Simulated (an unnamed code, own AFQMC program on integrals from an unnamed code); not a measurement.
# AlGeH₃ (singlet): AFQMC on the coupled-cluster ladder at distance Al2–H5 = 4.286 Å, cc-pVDZ, part 2 of 2

unnamed code, Gaussian basis, and an in-house AFQMC program on its integrals; all values are calculated; cc-pVDZ, frozen cores. The steps go on from the part before.

### 12 UHF

File in.yaml:

```yaml
crystal:
  periodic: [false, false, false]
  atoms:
    - {symbol: Ge, position_ang: [-0.005230, 0.000000, 0.691690]}
    - {symbol: Al, position_ang: [-0.097916, 0.000000, -1.622769]}
    - {symbol: H, position_ang: [0.826052, 1.056585, -0.375209]}
    - {symbol: H, position_ang: [0.826054, -1.056584, -0.375209]}
    - {symbol: H, position_ang: [1.345944, 0.000001, -5.658245]}
basis:
  gaussian: {orbitals: cc-pVDZ}
magnetization: {spin_polarized: true, initial_magnetization: 0}
hamiltonian: {xc: hf}
output: {orbitals: {seedname: orbitals}}
```

Run with:

```bash
dft run in.yaml --threads 1 --pin off --events-out ev --progress --plain --max-ram 1382MiB
```

Standard output:

```text
Functional definition: HF
  name "HF"
  cite "Fock, Z. Phys. 61, 126 (1930) doi:10.1007/BF01340294"
  parent pbe
  exchange = exact_x
  correlation = 0
638 factors; integrals over basis functions are off by at most 1.1e-3 eV
mean field evaluation 1: about -63093.2845 eV, gradient 9.6e0 eV
mean field evaluation 2: about -63093.2985 eV, gradient 9.7e0 eV
mean field evaluation 4: about -63095.4844 eV, gradient 4.2e0 eV
mean field evaluation 8: about -63095.9571 eV, gradient 2.4e-1 eV
mean field evaluation 16: about -63096.5037 eV, gradient 3.5e0 eV
mean field evaluation 32: about -63099.3481 eV, gradient 1.5e-1 eV
mean field evaluation 64: about -63092.7761 eV, gradient 8.3e0 eV
mean field evaluation 96: about -63095.3921 eV, gradient 2.0e0 eV
mean field evaluation 128: about -63094.7053 eV, gradient 3.3e0 eV
mean field -63099.34951280 eV, -2318.8583243202 hartree, gradient 2.3e-5 eV, S^2 1.090822; 3 other end points of the search recorded, 0 dependent functions left out
reference -63099.34951280 eV, -2318.8583243202 hartree; 24, 24 occupied and 36, 36 virtual orbitals, 638 factors
Total energy: -63099.34951280 eV, -2318.8583243202 hartree
```

Wall time 2.7 s (1 thread of Intel Xeon 6975P-C (Granite Rapids), shared host).

From the report: ⟨S²⟩ of the determinant 1.091 (pure singlet: 0.00). The determinant of HF (⟨S²⟩ 1.09) is far from a pure spin state, so its energy mixes those of several spin states; that is harmless only where they are near-degenerate.

### 13 CCSD(T) on UHF

in.yaml, as its differences from that of step 12:

```diff
@@ -11,3 +11,2 @@
 magnetization: {spin_polarized: true, initial_magnetization: 0}
-hamiltonian: {xc: hf}
-output: {orbitals: {seedname: orbitals}}
+correlation: {method: ccsd_t, electrons: outside_noble_gas, hamiltonian_folder: ham}
```

Same command.

Standard output (excerpt; [...] marks lines left out):

```text
Functional definition: HF
  name "HF"
  cite "Fock, Z. Phys. 61, 126 (1930) doi:10.1007/BF01340294"
  parent pbe
[...]
638 factors; integrals over basis functions are off by at most 1.1e-3 eV
[...]
mean field -63099.34951280 eV, -2318.8583243202 hartree, gradient 4.1e-6 eV, S^2 1.090822; 12 other end points of the search recorded, 0 dependent functions left out
determinant -63099.34951280 eV, -2318.8583243202 hartree, with singles and doubles -63104.07435899 eV, -2319.0319592150 hartree
determinant -63097.08955332 eV, -2318.7752723412 hartree, with singles and doubles -63101.83092639 eV, -2318.9495145876 hartree
determinant -63096.73712146 eV, -2318.7623207091 hartree, with singles and doubles -63101.23309636 eV, -2318.9275447393 hartree
determinant -63096.41900706 eV, -2318.7506302204 hartree, with singles and doubles -63101.11553040 eV, -2318.9232242700 hartree
determinant -63096.12448281 eV, -2318.7398066539 hartree, with singles and doubles -63101.25897309 eV, -2318.9284956916 hartree
determinant -63096.07735393 eV, -2318.7380746997 hartree, with singles and doubles -63101.28088431 eV, -2318.9293009140 hartree
determinant -63095.95889159 eV, -2318.7337212890 hartree, with singles and doubles -63103.07022609 eV, -2318.9950580117 hartree
19 core orbitals not correlated: weight in the atoms' cores, before any rotation towards them, 1.000 or more for the frozen orbitals, at most 0.000 for the correlated occupied ones
reference -63099.34951280 eV, -2318.8583243202 hartree; 5, 5 occupied and 36, 36 virtual orbitals, 638 factors
second order -3.76576132 eV of doubles, -0.00000000 eV of singles
cycle   1  -4.72501840 eV  change   -1.7e-4 eV  update   1.2e-3
[...]
cycle  12  -4.72556812 eV  change    3.6e-6 eV  update   8.1e-6
perturbative correction -0.19098695 eV, -0.0070186410 hartree
Total energy: -63104.26606787 eV, -2319.0390043866 hartree
```

Wall time 13 s (1 thread of Intel Xeon 6975P-C (Granite Rapids), shared host).

From the report: ⟨S²⟩ of the determinant 1.091 (pure singlet: 0.00); correlation -4.9166 eV; T1 0.031; largest double amplitude 0.06. The determinant of CCSD(T) (⟨S²⟩ 1.09) is far from a pure spin state, so its energy mixes those of several spin states; high orders of coupled cluster remove much of that, low ones don't.

This run also writes the integrals to the folder ham.

### 14 CCSDT(Q) on UHF

in.yaml, as its differences from that of step 13:

```diff
@@ -11,2 +11,2 @@
 magnetization: {spin_polarized: true, initial_magnetization: 0}
-correlation: {method: ccsd_t, electrons: outside_noble_gas, hamiltonian_folder: ham}
+correlation: {method: ccsdt_q, electrons: outside_noble_gas}
```

Same command.

Standard output (excerpt; [...] marks lines left out):

```text
Functional definition: HF
  name "HF"
  cite "Fock, Z. Phys. 61, 126 (1930) doi:10.1007/BF01340294"
  parent pbe
[...]
1172 factors; integrals over basis functions are off by at most 2.1e-7 eV
[...]
mean field -63099.34960477 eV, -2318.8583276998 hartree, gradient 1.3e-6 eV, S^2 1.090823; 12 other end points of the search recorded, 0 dependent functions left out
determinant -63099.34960477 eV, -2318.8583276998 hartree, with singles and doubles -63104.07445847 eV, -2319.0319628707 hartree
determinant -63097.08964387 eV, -2318.7752756687 hartree, with singles and doubles -63101.83102093 eV, -2318.9495180617 hartree
determinant -63096.73721765 eV, -2318.7623242440 hartree, with singles and doubles -63101.23308754 eV, -2318.9275444151 hartree
determinant -63096.41910614 eV, -2318.7506338615 hartree, with singles and doubles -63101.11566591 eV, -2318.9232292498 hartree
determinant -63096.12457910 eV, -2318.7398101927 hartree, with singles and doubles -63101.25907046 eV, -2318.9284992697 hartree
determinant -63096.07744589 eV, -2318.7380780792 hartree, with singles and doubles -63101.28098752 eV, -2318.9293047068 hartree
determinant -63095.95898025 eV, -2318.7337245471 hartree, with singles and doubles -63103.07032144 eV, -2318.9950615155 hartree
19 core orbitals not correlated: weight in the atoms' cores, before any rotation towards them, 1.000 or more for the frozen orbitals, at most 0.000 for the correlated occupied ones
reference -63099.34960477 eV, -2318.8583276998 hartree; 5, 5 occupied and 36, 36 virtual orbitals, 1172 factors
second order -3.76579941 eV of doubles, -0.00000000 eV of singles
cycle   1  -4.39025151 eV  change   -6.2e-1 eV  update   9.6e-2
[...]
cycle  39  -4.95543617 eV  change   -4.8e-7 eV  update   9.5e-7
perturbative correction -0.01254026 eV, -0.0004608459 hartree
Total energy: -63104.31758119 eV, -2319.0408974660 hartree
```

It took 45 s on 1 thread of Intel Xeon 6975P-C (Granite Rapids), shared host; peak memory 0.39 GiB.

From the report: ⟨S²⟩ of the determinant 1.091 (pure singlet: 0.00); correlation -4.9680 eV; T1 0.033; largest double amplitude 0.07. The determinant of CCSDT(Q) (⟨S²⟩ 1.09) is far from a pure spin state, so its energy mixes those of several spin states; high orders of coupled cluster remove much of that, low ones don't.

### 15 Phaseless AFQMC, CISD trial on UHF

It reads the integrals that the CCSD(T) run on this determinant wrote.

Run with:

```bash
afqmc ham --method phaseless --trial cisd --walkers 60 --populations 1 --least-time 40 --time-step 0.005 --steps-per-block 50 --equilibration-blocks 40 --max-blocks 300 --target-error 0.00076 --factor-cut 1e-05 --start spin_pure --seed 6434 --release-times 0.24,0.51,0.99,1.62,2.4 --release-step 0.03 --release-every 4 --taylor-order 6
```

Standard output:

```text
orbitals 41  electrons 5 5  factors 312 of 638
reference energy -2318.85832432 Eh
CCSD correlation -0.17366120 Eh in 19 cycles, weight of the determinant in the CISD state 0.8509
energy of the start -2319.026152 Eh
 block  time / (1/Eh)  mean weight  energy / Eh
     1     0.250  1.0008  -2319.026394
     2     0.500  1.0001  -2319.028031
     3     0.750  1.0007  -2319.031253
     4     1.000  1.0006  -2319.035067
     5     1.250  1.0007  -2319.034565
     6     1.500  0.9978  -2319.034543
     7     1.750  0.9987  -2319.035233
     8     2.000  0.9996  -2319.036645
     9     2.250  1.0012  -2319.037022
    10     2.500  1.0001  -2319.039273
    11     2.750  0.9991  -2319.038629
    16     4.000  0.9986  -2319.042420
    21     5.250  0.9994  -2319.036559
    26     6.500  1.0010  -2319.038767
    31     7.750  1.0003  -2319.037911
    36     9.000  1.0016  -2319.041963
    41    10.250  0.9999  -2319.036447
    46    11.500  0.9995  -2319.037261
    51    12.750  0.9996  -2319.035463
    56    14.000  1.0012  -2319.039705
    61    15.250  1.0007  -2319.041309
    66    16.500  1.0001  -2319.041053
    71    17.750  1.0000  -2319.039032
    76    19.000  1.0004  -2319.035043
    81    20.250  1.0001  -2319.038747
    86    21.500  0.9994  -2319.037229
    91    22.750  0.9981  -2319.040046
    96    24.000  1.0001  -2319.041844
   101    25.250  1.0010  -2319.038334
   106    26.500  1.0001  -2319.039438
   111    27.750  0.9983  -2319.048550
   116    29.000  1.0023  -2319.042892
   121    30.250  1.0010  -2319.036660
   126    31.500  1.0002  -2319.041133
   131    32.750  1.0003  -2319.039426
   136    34.000  1.0009  -2319.040612
   141    35.250  0.9992  -2319.043174
   146    36.500  0.9985  -2319.041698
   151    37.750  0.9987  -2319.041226
   156    39.000  0.9998  -2319.045637
   161    40.250  1.0004  -2319.040929
   166    41.500  0.9992  -2319.038501
   171    42.750  1.0001  -2319.038576
   176    44.000  1.0008  -2319.040410
   181    45.250  0.9993  -2319.037644
   186    46.500  0.9998  -2319.037804
   191    47.750  1.0013  -2319.039907
   196    49.000  1.0006  -2319.043343
blocks merged  error / Eh  count
     1  0.000260  160
     2  0.000338  80
     4  0.000437  40
     8  0.000516  20
    16  0.000599  10
released: time / (1/Eh)  energy / Eh  error  mean overlap
  0.24  -2319.041047  0.000608  1.0060
  0.51  -2319.041786  0.000515  0.9905
  0.99  -2319.041540  0.000486  1.0043
  1.62  -2319.042134  0.000551  0.9982
  2.40  -2319.041525  0.000591  1.0167
energy -2319.040813 +/- 0.000516 Eh
```

Hardware: 1 thread of Intel Xeon 6975P-C (Granite Rapids), shared host.

Energy -63104.3153 ± 0.0140 eV. Caveats: constraint bias not in the error.

### 16 Phaseless AFQMC, single-determinant trial on UHF

It reads the integrals that the CCSD(T) run on this determinant wrote.

Run with:

```bash
afqmc ham --method phaseless --trial hf --walkers 120 --populations 1 --least-time 40 --time-step 0.005 --steps-per-block 20 --equilibration-blocks 160 --max-blocks 600 --target-error 0.00228 --factor-cut 1e-05 --start spin_pure --seed 2630 --taylor-order 6
```

Standard output:

```text
orbitals 41  electrons 5 5  factors 312 of 638
reference energy -2318.85832432 Eh
CCSD correlation -0.17366120 Eh in 19 cycles, weight of the determinant in the CISD state 0.8509
energy of the start -2318.860549 Eh
 block  time / (1/Eh)  mean weight  energy / Eh
     1     0.100  1.0017  -2318.884589
     2     0.200  1.0009  -2318.902107
     3     0.300  0.9999  -2318.920217
     4     0.400  1.0001  -2318.935699
     5     0.500  1.0010  -2318.950673
     6     0.600  1.0012  -2318.961222
     7     0.700  0.9999  -2318.970131
     8     0.800  0.9994  -2318.977915
     9     0.900  0.9998  -2318.982388
    10     1.000  1.0009  -2318.986507
    15     1.500  1.0001  -2319.004149
    29     2.900  1.0000  -2319.036268
    43     4.300  1.0012  -2319.026860
    57     5.700  1.0015  -2319.036270
    71     7.100  1.0007  -2319.029270
    85     8.500  1.0005  -2319.036342
    99     9.900  0.9987  -2319.057807
   113    11.300  1.0004  -2319.039628
   127    12.700  1.0004  -2319.047565
   141    14.100  0.9994  -2319.041380
   155    15.500  0.9993  -2319.037769
   169    16.900  1.0010  -2319.035450
   183    18.300  0.9981  -2319.018136
   197    19.700  1.0003  -2319.026357
   211    21.100  1.0010  -2319.025110
   225    22.500  1.0009  -2319.040215
   239    23.900  0.9990  -2319.059191
   253    25.300  0.9987  -2319.060131
   267    26.700  0.9993  -2319.036829
   281    28.100  1.0005  -2319.031394
   295    29.500  0.9992  -2319.037694
   309    30.900  0.9998  -2319.053735
   323    32.300  1.0006  -2319.047741
   337    33.700  1.0013  -2319.053693
   351    35.100  1.0009  -2319.025884
   365    36.500  0.9986  -2319.034069
   379    37.900  1.0011  -2319.033981
   393    39.300  0.9984  -2319.041394
   407    40.700  1.0016  -2319.040009
   421    42.100  1.0002  -2319.063805
   435    43.500  1.0008  -2319.045517
   449    44.900  1.0000  -2319.041302
   463    46.300  1.0002  -2319.046305
   477    47.700  1.0013  -2319.028893
   491    49.100  1.0007  -2319.032452
   505    50.500  1.0000  -2319.029943
   519    51.900  1.0006  -2319.046380
   533    53.300  1.0008  -2319.028674
   547    54.700  0.9999  -2319.021049
blocks merged  error / Eh  count
     1  0.000549  400
     2  0.000745  200
     4  0.000987  100
     8  0.001254  50
    16  0.001564  25
    32  0.001954  12
energy -2319.039044 +/- 0.001564 Eh
```

Hardware: 1 thread of Intel Xeon 6975P-C (Granite Rapids), shared host.

Energy -63104.2672 ± 0.0426 eV. Caveats: constraint bias not in the error. The error still grows with block length (0.0341 to 0.0532 eV), so the bar may be too small.

### 17 AFQMC on the ladder

On the RHF determinant, counted from CCSDT(Q) (a yardstick, not exact):

```
                                                             level  energy (eV)  from CCSDT(Q) (kcal/mol)  statistical error (kcal/mol)
                                                                HF  -63095.9589                   +193.60                                       
                                                               MP2  -63101.7387                    +60.32                                       
                                                              CCSD  -63103.6372                    +16.54                                       
                                                           CCSD(T)  -63104.6242                     -6.22                                       
                                                          CCSDT(Q)  -63104.3543                      0.00                                       
               Phaseless AFQMC, CISD trial, step 0.005, 60 walkers  -63104.0185                     +7.74                          1.18
Phaseless AFQMC, single-determinant trial, step 0.005, 120 walkers  -63102.8131                    +35.54                          2.58
```

On the UHF determinant, counted from CCSDT(Q) (a yardstick, not exact):

```
                                                             level  energy (eV)  from CCSDT(Q) (kcal/mol)  statistical error (kcal/mol)
                                                                HF  -63099.3495                   +114.57                                       
                                                               MP2  -63103.1153                    +27.73                                       
                                                              CCSD  -63104.0751                     +5.59                                       
                                                           CCSD(T)  -63104.2661                     +1.19                                       
                                                          CCSDT(Q)  -63104.3176                      0.00                                       
               Phaseless AFQMC, CISD trial, step 0.005, 60 walkers  -63104.3153                     +0.05                          0.32
Phaseless AFQMC, single-determinant trial, step 0.005, 120 walkers  -63104.2672                     +1.16                          0.98
```

The functionals' totals stand on their own zeros and serve differences with other points: PBE -63146.663 eV; r2SCAN -63157.864 eV; PBE0 -63148.747 eV; B3LYP -63160.885 eV; wB97M-V -63154.975 eV; B2PLYP -63144.070 eV.

### 18 Results

What follows sums up all 2 parts.

```
                                                      quantity                   value
                                  CCSD(T) on RHF from CCSDT(Q)          -6.22 kcal/mol
              Phaseless AFQMC, CISD trial on RHF from CCSDT(Q)   +7.74 ± 1.18 kcal/mol
Phaseless AFQMC, single-determinant trial on RHF from CCSDT(Q)  +35.54 ± 2.58 kcal/mol
                                  CCSD(T) on UHF from CCSDT(Q)          +1.19 kcal/mol
              Phaseless AFQMC, CISD trial on UHF from CCSDT(Q)   +0.05 ± 0.32 kcal/mol
Phaseless AFQMC, single-determinant trial on UHF from CCSDT(Q)   +1.16 ± 0.98 kcal/mol
```

What this shows: On RHF the phaseless walk with the CISD trial lies +7.74 kcal/mol from CCSDT(Q), 7 times its error bar. A single-determinant trial moves the result by +27.80 kcal/mol. On UHF the phaseless walk with the CISD trial lies +0.05 kcal/mol from CCSDT(Q), within three error bars. Error bars are statistical and leave out the constraint, the time step and what remains of the start.
